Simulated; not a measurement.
Program: an electronic-structure code.

input.yaml

```yaml
crystal:
  lattice:
    - [-2.181282, -3.778091, 0.0]
    - [6.543846, -3.778091, 0.0]
    - [0.0, 0.0, 5.473201]
  atoms:
    - { symbol: Mg, position: [0.43645888, 0.39975009, 0.00663007] }
    - { symbol: B, position: [-0.04693508, 0.66368814, 0.85030798] }
    - { symbol: B, position: [-0.07192965, 0.36578498, 0.23848638] }
    - { symbol: H, position: [0.14263771, 0.5503214, 0.83116986] }
    - { symbol: H, position: [0.7197079, 0.58903645, 0.83956031] }
    - { symbol: H, position: [-0.04154834, 0.7568932, 0.66809106] }
    - { symbol: H, position: [0.66524928, 0.40729079, 0.31346303] }
    - { symbol: H, position: [0.124546, 0.47524046, 0.30136122] }
    - { symbol: H, position: [-0.03714735, 0.21342131, 0.30413274] }
    - { symbol: H, position: [0.03746071, 0.7347887, 0.04165702] }
    - { symbol: H, position: [-0.070632, 0.38178571, 1.02289995] }
    - { symbol: Mg, position: [0.1153134, 0.0233588, -0.03077944] }
    - { symbol: B, position: [0.49730688, 0.16301282, 0.73736349] }
    - { symbol: B, position: [0.52548887, 0.93793512, 0.21201453] }
    - { symbol: H, position: [0.79134512, 0.12161805, 0.7386534] }
    - { symbol: H, position: [0.3620561, 0.02969288, 0.73002117] }
    - { symbol: H, position: [0.46813316, 0.25119784, 0.55841254] }
    - { symbol: H, position: [0.3399576, 1.05948493, 0.29243712] }
    - { symbol: H, position: [0.7111656, 1.02364609, 0.10412414] }
    - { symbol: H, position: [0.62844027, 0.8440701, 0.36732204] }
    - { symbol: H, position: [0.44055318, 0.8501893, 1.03665285] }
total_charge: -1
basis:
  ecutwfc: 420.0
kpoints:
  mp_grid: { grid: [3, 2, 2] }
hamiltonian:
  xc: pbe
  dispersion: d3bj
scf:
  occupations: { method: fermi_dirac, width: 0.05 }
  lower_state_search: "off"
  max_iter: 98
md:
  timestep: -0.5
  n_steps: 25
  ensemble: nvt_langevin
  temperature: 1440.0
  initial_velocities: maxwell_boltzmann
  seed: 655221
  friction: 0.005
```

Run as:

```bash
$ dft run input.yaml --threads 1 --pin off --max-ram 3072MiB --backend cpu --events-out ev --progress --plain --runs-dir out
```

Does this input run?

The input was rejected before any iteration.

```
Error: invalid value for `md.timestep`: must be finite and > 0; got -0.5 fs
```

Time and hardware: the PBE-D3(BJ) dynamics run behind this (21 atoms in its input) lasted 0.03 s of wall time on one thread of Arm Neoverse V1. The host was shared, so the time is rough. The program was a development build.
